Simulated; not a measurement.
# PrBOs4: what a guessed cell relaxes into, part 2 of 4

The task: take a trial cell of PrBOs4 to zero force and stress.

DFT PBE, scalar-relativistic, plane waves, PAW; 4f electrons in the core of a trivalent norm-conserving potential. Earlier steps stand in the parts before.

### Step 3. A loose first relaxation

input.yaml

```yaml
crystal:
  lattice:
    - [4.33430796, 0.0, 0.0]
    - [0.0, 4.33430796, 0.0]
    - [0.0, 0.0, 6.18527567]
  atoms:
    - { symbol: Pr, position: [0.5, 0.5, 0.5] }
    - { symbol: B, position: [0.0, 0.0, 0.0] }
    - { symbol: Os, position: [0.5, 0.0, 0.76287591] }
    - { symbol: Os, position: [0.0, 0.5, 0.23712409] }
    - { symbol: Os, position: [0.5, 0.0, 0.23712409] }
    - { symbol: Os, position: [0.0, 0.5, 0.76287591] }
basis:
  ecutwfc: 660
kpoints:
  mp_grid: { grid: [4, 4, 4] }
hamiltonian:
  xc: pbe
  pseudopotentials:
    kind: paw
    paw: { Pr: "pseudopotentials/pbe/nc/lanthanide_3plus/Pr.nc.paw" }
scf:
  occupations: { method: gaussian, width: 0.1 }
  lower_state_search: "off"
output:
  forces: true
  stress: true
  eigenvalues: true
relax:
  adjacent_minimum: "off"
  f_tol: 0.04
  max_steps: 70
  cell: { stress_tol: 0.4 }
```

On the command line:

```bash
$ dft run input.yaml --threads 1 --pin off --max-ram 2560MiB --backend cpu --events-out ev --progress --plain --runs-dir out
```

Standard output:

```text
Warning: RAYON_NUM_THREADS=1 ignored (pool sized by the plan → 1); use --threads N
Pr: read from a norm-conserving record beside PAW files; such a site has no one-centre terms, and under a hybrid no exact exchange with its core (scaled_semilocal), whatever hamiltonian.pseudopotentials.frozen_core_exchange says
Engine: dft, x86_64-unknown-linux-gnu
Pseudopotentials: kind: paw
Pseudopotential: Pr, nc, valence charge 11, recommended cutoff 653.07327 eV (normal), <dir>
Pseudopotential: B, paw, valence charge 3, recommended cutoff 420 eV (normal), B.paw
Pseudopotential: Os, paw, valence charge 16, recommended cutoff 420 eV (normal), Os.paw
Functional definition: PBE
  parameter kappa = 0.804
  parameter beta = 0.06672455060314922
  exchange = pbe_x(kappa = kappa, mu = beta*pi^2/3)
  correlation = pbe_c(beta = beta)
Crystal: 6 atoms, lattice volume = 116.198 Å³
Basis set: ecut = 660 eV, 4445 PW (Γ), exchange–correlation on 80×80×108 points (8 copies of the dense FFT grid, shifted against one another)
Bands: 47, of which v1, the nominal top of the filled ones, is band 39 counted from 1 (38 counted from 0)
Symmetry: 16 space group operations
Space group: P4/mmm (ITA 123), of the structure as read, at distance tolerance 4.9e-5 Å
k-points: 18 of 64
Non-local potential: Pr, projectors of the file, l = 0: 2, l = 1: 2, l = 2: 2, l = 3: 1
Non-local potential: B, projectors of the file, l = 0: 2, l = 1: 2, l = 2: 1
Non-local potential: Os, projectors of the file, l = 0: 3, l = 1: 2, l = 2: 2, l = 3: 1
PAW form: soft (Blöchl's): semilocal exchange-correlation on the pseudo side does not see the compensation charge
PAW one-centre angular grid: B, 110 points (default); XC on 64 Gauss nodes
PAW one-centre angular grid: Os, 590 points (default); XC on 64 Gauss nodes
Initial density: superposition of atomic densities (chi_scale 0.1, normalization cell, long waves kept (reshape's long-wave potential 0.01 eV rms))
Initial wavefunctions: pseudopotential atomic-orbital guess
Functional: x = pbe(κ = 0.804, μ = 0.2195149727645171), c = pbe(β = 0.06672455060314922)
SCF iter   1: F=—  HF=-46691.739897 eV  |F-HF|=—  |Δ(HF+E_count)|=         —  Δρ=9.62e-2  dr2=3.90e1  ethr=3.10e-3  ⟨swp⟩=5.4  Hψ=2897  notcnv=0
preconditioner: auto → Kerker (q_TF=auto, 2.553 Å⁻¹)  [metal: Δε(μ)=0.015 eV  Ē_g=6.596 eV  σ=0.100 eV  W_gap=0.09  n_scr=36 (ndim 8)  ℏωp=22.8 eV  f_vac=0.000  D(μ)=12.34/eV (n_scr^D=156)]
SCF iter   2: F=—  HF=-46686.640863 eV  |F-HF|=—  |Δ(HF+E_count)|=    5.10e0  Δρ=4.02e-2  dr2=8.49e0  ethr=3.10e-3  ⟨swp⟩=3.0  Hψ=1520  notcnv=0  defer=19
SCF iter   3: F=—  HF=-46685.244878 eV  |F-HF|=—  |Δ(HF+E_count)|=    1.40e0  Δρ=8.97e-3  dr2=3.48e-1  ethr=3.10e-3  ⟨swp⟩=3.0  Hψ=1379  notcnv=0  defer=19
SCF iter   4: F=—  HF=-46685.182121 eV  |F-HF|=—  |Δ(HF+E_count)|=   6.28e-2  Δρ=2.71e-3  dr2=1.23e-2  ethr=4.46e-4  ⟨swp⟩=2.4  Hψ=1326  notcnv=0  defer=19
SCF iter   5: F=—  HF=-46685.181462 eV  |F-HF|=—  |Δ(HF+E_count)|=   6.59e-4  Δρ=9.08e-4  dr2=2.37e-3  ethr=1.58e-5  ⟨swp⟩=2.0  Hψ=1243  notcnv=0  defer=19
SCF iter   6: F=—  HF=-46685.181572 eV  |F-HF|=—  |Δ(HF+E_count)|=   1.10e-4  Δρ=3.77e-4  dr2=1.79e-4  ethr=3.04e-6  ⟨swp⟩=2.0  Hψ=1134  notcnv=0  defer=19
SCF iter   7: F=—  HF=-46685.181638 eV  |F-HF|=—  |Δ(HF+E_count)|=   6.60e-5  Δρ=1.08e-4  dr2=2.95e-5  ethr=2.29e-7  ⟨swp⟩=2.0  Hψ=1140  notcnv=0  defer=19
SCF iter   8: F=—  HF=-46685.181644 eV  |F-HF|=—  |Δ(HF+E_count)|=   6.05e-6  Δρ=2.94e-5  dr2=1.18e-6  ethr=3.78e-8  ⟨swp⟩=2.0  Hψ=1126  notcnv=0  defer=19
SCF iter   9: F=—  HF=-46685.181645 eV  |F-HF|=—  |Δ(HF+E_count)|=   5.61e-7  Δρ=8.26e-6  dr2=1.37e-7  ethr=1.28e-10  ⟨swp⟩=11.6  Hψ=3765  notcnv=0
SCF iter  10: F=-46685.181645 eV  HF=-46685.181645 eV  |F-HF|=2.39e-9  |Δ(HF+E_count)|=   4.01e-8  Δρ=3.13e-6  dr2=1.58e-8  ethr=1.28e-10  ⟨swp⟩=4.1  Hψ=2622  notcnv=0
SCF 1 converged in 10 iterations: F = -46685.181645 eV  dr2 = 1.58e-8
relax step   1: F+E_penalty+E_count = -46685.18164467 eV  Δ(F+E_penalty+E_count) = +0.000e0 eV  max|allowed force component| = 3.709e0 eV/Å  Δτ_max = 0.0000 Å  P = -16.416 GPa  Ω = 116.198 Å³  (10 SCF iters, dr2 threshold 1.00e-7 eV, accepted)
Crystal: 6 atoms, lattice volume = 106.990 Å³
Basis set: ecut = 660 eV, 4153 PW (Γ), exchange–correlation on 80×80×108 points (8 copies of the dense FFT grid, shifted against one another)
Initial density: handed on by an earlier stage of this run
Initial wavefunctions: those handed on with the density
iter 1 solved again at ethr=6.36e-4 eV; its pass at ethr=3.10e-3 eV (dr2=4.96e-1 eV) is discarded
SCF iter   1: F=—  HF=-46689.041816 eV  |F-HF|=—  |Δ(HF+E_count)|=         —  Δρ=1.96e-2  dr2=5.03e-1  ethr=6.36e-4  ⟨swp⟩=1.0  Hψ=3955  notcnv=0
preconditioner: auto → Kerker (q_TF=auto, 2.588 Å⁻¹)  [metal: Δε(μ)=0.015 eV  Ē_g=6.684 eV  σ=0.100 eV  W_gap=0.09  n_scr=36 (ndim 8)  ℏωp=23.8 eV  f_vac=0.004  D(μ)=6.39/eV (n_scr^D=58)]
SCF iter   2: F=—  HF=-46688.970757 eV  |F-HF|=—  |Δ(HF+E_count)|=   7.11e-2  Δρ=1.08e-2  dr2=1.64e-1  ethr=6.36e-4  ⟨swp⟩=1.9  Hψ=1059  notcnv=0
SCF iter   3: F=—  HF=-46688.940542 eV  |F-HF|=—  |Δ(HF+E_count)|=   3.02e-2  Δρ=1.29e-3  dr2=3.00e-3  ethr=2.10e-4  ⟨swp⟩=2.0  Hψ=1305  notcnv=0
SCF iter   4: F=—  HF=-46688.940139 eV  |F-HF|=—  |Δ(HF+E_count)|=   4.04e-4  Δρ=3.63e-4  dr2=1.91e-4  ethr=3.84e-6  ⟨swp⟩=2.0  Hψ=1280  notcnv=0
SCF iter   5: F=—  HF=-46688.940142 eV  |F-HF|=—  |Δ(HF+E_count)|=   3.14e-6  Δρ=1.20e-4  dr2=3.36e-5  ethr=2.44e-7  ⟨swp⟩=2.2  Hψ=1172  notcnv=0
SCF iter   6: F=—  HF=-46688.940142 eV  |F-HF|=—  |Δ(HF+E_count)|=   3.55e-7  Δρ=3.99e-5  dr2=3.26e-6  ethr=4.31e-8  ⟨swp⟩=2.2  Hψ=1053  notcnv=0
SCF iter   7: F=-46688.940142 eV  HF=-46688.940142 eV  |F-HF|=1.31e-8  |Δ(HF+E_count)|=   7.40e-7  Δρ=1.43e-5  dr2=4.16e-7  ethr=7.69e-10  ⟨swp⟩=7.7  Hψ=3340  notcnv=0
the search or the solves at the SCF's close seem to have found levels that the self-consistency loop had missed (the run counts 2). By its estimate they hold under 1e-12 electrons; where the run keeps them, the occupations were computed again with them
SCF 2 converged in 7 iterations: F = -46688.940142 eV  dr2 = 4.16e-7
relax step   2: F+E_penalty+E_count = -46688.94014230 eV  Δ(F+E_penalty+E_count) = -3.758e0 eV  max|allowed force component| = 2.945e0 eV/Å  Δτ_max = 0.1962 Å  P = -7.089 GPa  Ω = 106.990 Å³  energy of the carried Pulay correction = +2.031e-4 eV  (7 SCF iters, dr2 threshold 6.00e-7 eV, accepted)
Crystal: 6 atoms, lattice volume = 104.477 Å³
Basis set: ecut = 660 eV, 4049 PW (Γ), exchange–correlation on 80×80×108 points (8 copies of the dense FFT grid, shifted against one another)
iter 1 solved again at ethr=8.92e-4 eV; its pass at ethr=3.10e-3 eV (dr2=6.96e-1 eV) is discarded
SCF iter   1: F=—  HF=-46690.172205 eV  |F-HF|=—  |Δ(HF+E_count)|=         —  Δρ=2.29e-2  dr2=7.03e-1  ethr=8.92e-4  ⟨swp⟩=1.0  Hψ=4060  notcnv=0
preconditioner: auto → LDOS  [metal: Δε(μ)=0.052 eV  Ē_g=7.355 eV  σ=0.100 eV  W_gap=0.28  n_scr=36 (ndim 8)  ℏωp=24.1 eV  f_vac=0.011  D(μ)=6.24/eV (n_scr^D=58)  β→1.0]
SCF iter   2: F=—  HF=-46690.130817 eV  |F-HF|=—  |Δ(HF+E_count)|=   4.14e-2  Δρ=1.14e-2  dr2=4.08e-1  ethr=8.92e-4  ⟨swp⟩=2.8  Hψ=1348  notcnv=0
preconditioner: auto → Kerker (q_TF=auto, 2.599 Å⁻¹)  [metal: Δε(μ)=0.020 eV  Ē_g=7.291 eV  σ=0.100 eV  W_gap=0.11  n_scr=36 (ndim 8)  ℏωp=24.1 eV  f_vac=0.007  D(μ)=5.67/eV (n_scr^D=50)  β→0.5]
SCF iter   3: F=—  HF=-46690.070617 eV  |F-HF|=—  |Δ(HF+E_count)|=   6.02e-2  Δρ=4.45e-3  dr2=1.71e-2  ethr=5.23e-4  ⟨swp⟩=2.2  Hψ=1198  notcnv=0  defer=14
SCF iter   4: F=—  HF=-46690.069527 eV  |F-HF|=—  |Δ(HF+E_count)|=   1.09e-3  Δρ=9.27e-4  dr2=1.13e-3  ethr=2.19e-5  ⟨swp⟩=2.0  Hψ=1160  notcnv=0  defer=14
SCF iter   5: F=—  HF=-46690.069382 eV  |F-HF|=—  |Δ(HF+E_count)|=   1.46e-4  Δρ=2.64e-4  dr2=2.40e-4  ethr=1.44e-6  ⟨swp⟩=2.0  Hψ=1196  notcnv=0  defer=14
SCF iter   6: F=—  HF=-46690.069359 eV  |F-HF|=—  |Δ(HF+E_count)|=   2.21e-5  Δρ=1.01e-4  dr2=2.42e-5  ethr=3.08e-7  ⟨swp⟩=2.0  Hψ=1075  notcnv=0  defer=14
SCF iter   7: F=—  HF=-46690.069360 eV  |F-HF|=—  |Δ(HF+E_count)|=   6.17e-7  Δρ=3.17e-5  dr2=1.67e-6  ethr=3.11e-8  ⟨swp⟩=2.1  Hψ=1053  notcnv=0  defer=14
SCF iter   8: F=-46690.069360 eV  HF=-46690.069360 eV  |F-HF|=2.62e-8  |Δ(HF+E_count)|=   3.30e-7  Δρ=8.39e-6  dr2=8.97e-8  ethr=7.69e-10  ⟨swp⟩=9.0  Hψ=3299  notcnv=0
SCF 3 converged in 8 iterations: F = -46690.069360 eV  dr2 = 8.97e-8
relax step   3: F+E_penalty+E_count = -46690.06936043 eV  Δ(F+E_penalty+E_count) = -1.129e0 eV  max|allowed force component| = 3.671e0 eV/Å  Δτ_max = 0.1950 Å  P = +13.446 GPa  Ω = 104.477 Å³  energy of the carried Pulay correction = +2.615e-4 eV  (8 SCF iters, dr2 threshold 6.00e-7 eV, accepted)
[... from here on, the SCF cycles and remarks between the steps are left out ...]
relax step   4: F+E_penalty+E_count = -46691.40489866 eV  Δ(F+E_penalty+E_count) = -1.336e0 eV  max|allowed force component| = 5.121e-1 eV/Å  Δτ_max = 0.0324 Å  P = -1.058 GPa  Ω = 106.908 Å³  energy of the carried Pulay correction = +2.050e-4 eV  (6 SCF iters, dr2 threshold 6.00e-7 eV, accepted)
relax step   5: F+E_penalty+E_count = -46692.24734125 eV  Δ(F+E_penalty+E_count) = -8.424e-1 eV  max|allowed force component| = 3.952e-1 eV/Å  Δτ_max = 0.0501 Å  P = +1.818 GPa  Ω = 106.241 Å³  energy of the carried Pulay correction = +2.204e-4 eV  (6 SCF iters, dr2 threshold 6.00e-7 eV, accepted)
relax step   6: F+E_penalty+E_count = -46692.83737134 eV  Δ(F+E_penalty+E_count) = -5.900e-1 eV  max|allowed force component| = 5.240e-1 eV/Å  Δτ_max = 0.0225 Å  P = +4.851 GPa  Ω = 104.767 Å³  energy of the carried Pulay correction = +2.547e-4 eV  (6 SCF iters, dr2 threshold 6.00e-7 eV, accepted)
relax step   7: F+E_penalty+E_count = -46693.20674053 eV  Δ(F+E_penalty+E_count) = -3.694e-1 eV  max|allowed force component| = 3.794e-1 eV/Å  Δτ_max = 0.0133 Å  P = +2.668 GPa  Ω = 106.015 Å³  energy of the carried Pulay correction = +2.256e-4 eV  (7 SCF iters, dr2 threshold 6.00e-7 eV, accepted)
relax step   8: F+E_penalty+E_count = -46693.34288326 eV  Δ(F+E_penalty+E_count) = -1.361e-1 eV  max|allowed force component| = 7.769e-2 eV/Å  Δτ_max = 0.0099 Å  P = +6.379 GPa  Ω = 103.833 Å³  energy of the carried Pulay correction = +2.767e-4 eV  (7 SCF iters, dr2 threshold 6.00e-7 eV, accepted)
relax step   9: F+E_penalty+E_count = -46693.39877415 eV  Δ(F+E_penalty+E_count) = -5.589e-2 eV  max|allowed force component| = 1.848e-1 eV/Å  Δτ_max = 0.0155 Å  P = -1.216 GPa  Ω = 108.049 Å³  energy of the carried Pulay correction = +1.789e-4 eV  (7 SCF iters, dr2 threshold 6.00e-7 eV, accepted)
relax step  10: F+E_penalty+E_count = -46693.40777431 eV  Δ(F+E_penalty+E_count) = -9.000e-3 eV  max|allowed force component| = 5.436e-2 eV/Å  Δτ_max = 0.0103 Å  P = -0.058 GPa  Ω = 107.040 Å³  energy of the carried Pulay correction = +2.020e-4 eV  (6 SCF iters, dr2 threshold 6.00e-7 eV, accepted)
relax step  11: F+E_penalty+E_count = -46693.40845067 eV  Δ(F+E_penalty+E_count) = -6.764e-4 eV  max|allowed force component| = 7.615e-3 eV/Å  Δτ_max = 0.0011 Å  P = -0.011 GPa  Ω = 107.041 Å³  energy of the carried Pulay correction = +2.019e-4 eV  (6 SCF iters, dr2 threshold 6.00e-7 eV, accepted)
relax step  12: F+E_penalty+E_count = -46693.42493428 eV  Δ(F+E_penalty+E_count) = -1.648e-2 eV  max|allowed force component| = 8.468e-3 eV/Å  Δτ_max = 0.0000 Å  P = +0.177 GPa  Ω = 107.041 Å³  stress off target by 5.00e-1 GPa  SCF on the basis re-selected at this cell (its energy is not comparable with the rows above)  (6 SCF iters)
relax step  13: F+E_penalty+E_count = -46693.42529795 eV  Δ(F+E_penalty+E_count) = -3.637e-4 eV  max|allowed force component| = 3.218e-3 eV/Å  Δτ_max = 0.0015 Å  P = -0.009 GPa  Ω = 107.215 Å³  energy of the carried Pulay correction = -5.091e-6 eV  (6 SCF iters, dr2 threshold 6.00e-7 eV, accepted)
iter 1 solved again at ethr=1.98e-7 eV; its pass at ethr=3.10e-3 eV (dr2=1.54e-4 eV) is discarded
SCF iter   1: F=—  HF=-46693.425082 eV  |F-HF|=—  |Δ(HF+E_count)|=         —  Δρ=2.09e-5  dr2=8.26e-9  ethr=1.98e-7  ⟨swp⟩=4.3  Hψ=5288  notcnv=0
eigensolver tolerance schedule: the retry pair's looser diagonalisation over-reported the residual by 18692.11 of it (diagonalisation noise at an unbounded share of the residual, at the tolerance the schedule requests for it); recorded, not acted on — ethr = c·dr2/N_el stays at c = 1.0e-1
preconditioner: auto → Kerker (q_TF=auto, 2.587 Å⁻¹)  [metal: Δε(μ)=0.064 eV  Ē_g=7.000 eV  σ=0.100 eV  W_gap=0.34  n_scr=38 (ndim 8)  ℏωp=23.8 eV  f_vac=0.006  D(μ)=3.51/eV (n_scr^D=30)]
SCF iter   2: F=—  HF=-46693.425302 eV  |F-HF|=—  |Δ(HF+E_count)|=   2.19e-4  Δρ=1.06e-5  dr2=2.74e-9  ethr=4.92e-12  ⟨swp⟩=5.3  Hψ=4543  notcnv=0
iter 3 did not close the SCF: its close was put off for the readings that it lacked (scf_convergence_deferred on its scf_iter line)
SCF iter   3: F=-46693.425303 eV  HF=-46693.425303 eV  |F-HF|=5.01e-9  |Δ(HF+E_count)|=   1.03e-6  Δρ=8.47e-7  dr2=4.81e-10  ethr=3.51e-12  ⟨swp⟩=2.1  Hψ=1046  notcnv=0
iter 4 did not close the SCF: its close was put off for the readings that it lacked (scf_convergence_deferred on its scf_iter line)
SCF iter   4: F=-46693.425303 eV  HF=-46693.425303 eV  |F-HF|=5.09e-10  |Δ(HF+E_count)|=   4.63e-9  Δρ=3.40e-7  dr2=1.68e-10  ethr=1.00e-12  ⟨swp⟩=1.0  Hψ=846  notcnv=0
iter 5 did not close the SCF: its close was put off for the readings that it lacked (scf_convergence_deferred on its scf_iter line)
SCF iter   5: F=-46693.425303 eV  HF=-46693.425303 eV  |F-HF|=2.18e-11  |Δ(HF+E_count)|=  5.53e-10  Δρ=8.13e-8  dr2=1.25e-11  ethr=1.00e-12  ⟨swp⟩=1.1  Hψ=847  notcnv=0
iter 6 did not close the SCF: its close was put off for the readings that it lacked (scf_convergence_deferred on its scf_iter line)
SCF iter   6: F=-46693.425303 eV  HF=-46693.425303 eV  |F-HF|=7.28e-12  |Δ(HF+E_count)|=  2.18e-11  Δρ=4.30e-8  dr2=1.62e-12  ethr=1.00e-12  ⟨swp⟩=1.0  Hψ=846  notcnv=0
SCF iter   7: F=-46693.425303 eV  HF=-46693.425303 eV  |F-HF|=2.18e-11  |Δ(HF+E_count)|=  4.37e-11  Δρ=1.59e-8  dr2=3.10e-13  ethr=1.00e-12  ⟨swp⟩=1.8  Hψ=1819  notcnv=0
SCF 14 converged in 7 iterations: F = -46693.425303 eV  dr2 = 3.10e-13
relax step  14: F+E_penalty+E_count = -46693.42530276 eV  Δ(F+E_penalty+E_count) = -4.812e-6 eV  max|allowed force component| = 3.212e-3 eV/Å  Δτ_max = 0.0000 Å  P = -0.009 GPa  Ω = 107.215 Å³  stress off target by 9.27e-3 GPa  SCF on the basis re-selected at this cell (its energy is not comparable with the rows above)  (7 SCF iters)
basis re-selected at this cell: Δ(F+E_penalty+E_count) = -4.812e-6 eV, ΔP = +0.000 GPa vs the last step (what re-selecting the basis moved, of the pressure what is left beyond the Pulay correction that the steps carried, after the strain that the cell walked since its last selection, with what the two solves' SCF thresholds leave and, on support functions, any second-order correction that the steps lacked; it is no measure of the basis error at this ecutwfc). This SCF's stress stands 9.27e-3 GPa from its target on what of the cell is left free (relax.cell.stress_tol is 4.00e-1 GPa) and its largest allowed force component is 3.21e-3 eV/Å (relax.f_tol is 4.00e-2 eV/Å): within both
SCF converged after 7 iterations
Free energy (F): -46693.425303 eV
Harris-Foulkes:  -46693.425303 eV  (|F-HF|=2.18e-11)
Internal energy: -46693.407734 eV  (E = F + TS)
E sigma→0 (E₀):  -46693.416519 eV
Entropy (-TS):   -0.017569 eV (-2.928 meV/atom)
Fermi energy:    17.211849 eV
--- Per-component energies (eV) ---
  E_band       = -751.540883
  E_kinetic    = 2530.077969
  E_local      = -7564.892488  (includes V_loc(G=0)·N_el)
  E_nonlocal   = 68.337768
  E_hartree    = 3200.483932
  E_xc         = -1329.321349
  E_vxc        = -1344.663084  (∫ρ·V_xc dr)
  E_paw        = -36126.230993  (= ΣΔE_a)
  E_vpaw       = -841.368559  (= ΣTr[D̂ρ^β])
  E_aug_tail   = -0.000340  (compensation charges beyond the density's cutoff)
  E_ewald      = -7471.862231
  E_smearing   = -0.017569  (= −TS)
  E_closure    = 0.000000  (closes the sum)
  Σ components = -46693.425303   (vs F -46693.425303, Δ=0.00e0)
--- Forces (eV/Å), atoms counted from 1 ---
  atom   1  Pr     0.00000000     0.00000000     0.00000000
  atom   2  B     -0.00000000    -0.00000000     0.00000000
  atom   3  Os     0.00000000     0.00000000    -0.00321193
  atom   4  Os     0.00000000     0.00000000     0.00321193
  atom   5  Os     0.00000000     0.00000000     0.00321193
  atom   6  Os     0.00000000     0.00000000    -0.00321193
  max |Σ_I F_I| component: 4.34e-18 eV/Å
--- Stress (GPa, compression-positive) ---
       -0.009269       0.000000       0.000000
        0.000000      -0.009269       0.000000
        0.000000       0.000000      -0.008384
  P = ⅓ Tr σ = -0.0090 GPa (-0.090 kbar)
--- Band table (eV; the first three rows and the last of 18) ---
  k-point 0: bands = ["-68.9624", "-68.9306", "-68.8618", "-68.8311", "-28.7697", "-28.7697", "-28.7105", "-28.7105", "-28.5865", "-28.4031", "-28.1123", "-28.0603", "-28.0603", "-28.0172", "-28.0172", "-27.9628", "-18.5905", "-0.5827", "-0.3688", "-0.3688", "6.2136", "9.1719", "10.5964", "11.3669", "11.3669", "11.7072", "11.7419", "12.2320", "12.3177", "13.9402", "14.3439", "14.9536", "14.9536", "16.2157", "16.2157", "16.4375", "17.8347", "18.2017", "18.2017", "18.3630", "18.6966", "19.0340", "19.2595", "20.1563", "20.1563", "21.2930", "21.4194"]
  k-point 1: bands = ["-68.9624", "-68.9306", "-68.8618", "-68.8311", "-28.7697", "-28.7697", "-28.7105", "-28.7105", "-28.5863", "-28.4031", "-28.1125", "-28.0603", "-28.0603", "-28.0172", "-28.0172", "-27.9628", "-18.5904", "-0.5875", "-0.3687", "-0.3687", "6.2516", "9.1197", "10.7135", "11.3386", "11.3386", "11.5914", "11.7097", "12.2289", "12.3645", "14.0895", "14.2032", "15.1253", "15.1253", "16.1253", "16.1253", "16.5776", "16.8520", "18.2523", "18.2523", "18.3802", "19.0210", "19.2476", "19.6135", "19.6135", "19.8383", "21.2930", "21.4194"]
  k-point 2: bands = ["-68.9624", "-68.9306", "-68.8618", "-68.8311", "-28.7697", "-28.7697", "-28.7105", "-28.7105", "-28.5861", "-28.4031", "-28.1128", "-28.0603", "-28.0603", "-28.0172", "-28.0172", "-27.9629", "-18.5902", "-0.5924", "-0.3685", "-0.3685", "6.2906", "9.0684", "10.8816", "11.3113", "11.3113", "11.3906", "11.7122", "12.2258", "12.4130", "14.0716", "14.2856", "15.3530", "15.3530", "15.9776", "15.9776", "16.2490", "16.7088", "18.3454", "18.3454", "18.3880", "19.0226", "19.1883", "19.1883", "19.2500", "20.5764", "21.2931", "21.4194"]
  k-point 17: bands = ["-68.9116", "-68.9116", "-68.8804", "-68.8804", "-28.9516", "-28.8863", "-28.7594", "-28.7030", "-28.4923", "-28.4923", "-28.0857", "-28.0425", "-28.0353", "-28.0353", "-27.9185", "-27.8791", "-18.5008", "-0.8904", "-0.8904", "-0.4247", "8.0335", "10.3844", "10.3844", "11.9205", "12.4960", "12.4960", "13.1791", "13.1791", "13.2743", "13.8510", "15.1430", "15.2602", "15.4673", "15.4673", "16.4448", "16.4448", "16.8568", "17.3935", "17.5994", "17.6945", "17.6945", "17.9044", "17.9044", "18.5685", "18.6673", "18.7870", "19.3622"]
--- Relaxed structure (12 steps of the walk, 12 accepted, 2 SCFs on fresh bases) ---
  F+E_penalty+E_count = -46693.42530276 eV   max|allowed force component| = 3.212e-3 eV/Å   (the final SCF, on the basis selected at the relaxed cell)
  cell:  # Å, volume = 107.2145 Å³
    - [3.7105734158464254, 1.8603299856925435e-33, 0.0]
    - [1.8603299856925435e-33, 3.7105734158464254, 0.0]
    - [0.0, 0.0, 7.787024307142477]
  atoms:
    - { symbol: Pr, position: [0.5, 0.5, 0.49999999999999994] }
    - { symbol: B, position: [1.975543592096248e-34, -1.5672144399152767e-35, -8.413805148850254e-19] }
    - { symbol: Os, position: [0.5, 1.9042342502523884e-35, 0.8344049245503656] }
    - { symbol: Os, position: [-8.823265420842832e-36, 0.5, 0.16559507544963423] }
    - { symbol: Os, position: [0.5, -3.348501549057559e-36, 0.16559507544963423] }
    - { symbol: Os, position: [-1.4889622006910806e-34, 0.5, 0.8344049245503656] }
```

Run time: 3.3 min. Hardware: 1 thread of Intel Xeon at 2.70GHz, shared host; peak memory 0.53 GiB.

Relaxation path:

| step | E - E(step 1) (eV/cell) | largest force component (eV/Å) | pressure (GPa) | volume (Å³) |
| --- | --- | --- | --- | --- |
| 1 | 0.0000 | 3.7095 | -16.42 | 116.20 |
| 2 | -3.7585 | 2.9446 | -7.09 | 106.99 |
| 3 | -4.8877 | 3.6709 | 13.45 | 104.48 |
| 4 | -6.2233 | 0.5121 | -1.06 | 106.91 |
| 5 | -7.0657 | 0.3952 | 1.82 | 106.24 |
| 6 | -7.6557 | 0.5240 | 4.85 | 104.77 |
| 7 | -8.0251 | 0.3794 | 2.67 | 106.01 |
| 8 | -8.1612 | 0.0777 | 6.38 | 103.83 |
| 9 | -8.2171 | 0.1848 | -1.22 | 108.05 |
| 10 | -8.2261 | 0.0544 | -0.06 | 107.04 |
| 11 | -8.2268 | 0.0076 | -0.01 | 107.04 |
| 12 | -8.2433 | 0.0085 | 0.18 | 107.04 |
| 13 | -8.2437 | 0.0032 | -0.01 | 107.21 |
| 14 | -8.2437 | 0.0032 | -0.01 | 107.21 |

Step 1 is the start. Steps 12, 14 each repeat the geometry before them on a plane-wave basis chosen anew, so the energy can jump there without any move.

|  | before | after | change |
| --- | --- | --- | --- |
| a (Å) | 4.334 | 3.711 | -14.4 % |
| b (Å) | 4.334 | 3.711 | -14.4 % |
| c (Å) | 6.185 | 7.787 | +25.9 % |
| volume (Å³/atom) | 19.37 | 17.87 | -7.7 % |
| shortest distance (Å) | 2.617 | 2.259 | -13.7 % |
| space group (0.01 Å) | P4/mmm | P4/mmm | same |

Forces and stress were held to the start's 16 operations: a distortion of lower symmetry was not tested.

(Continued in part 3 of 4.)
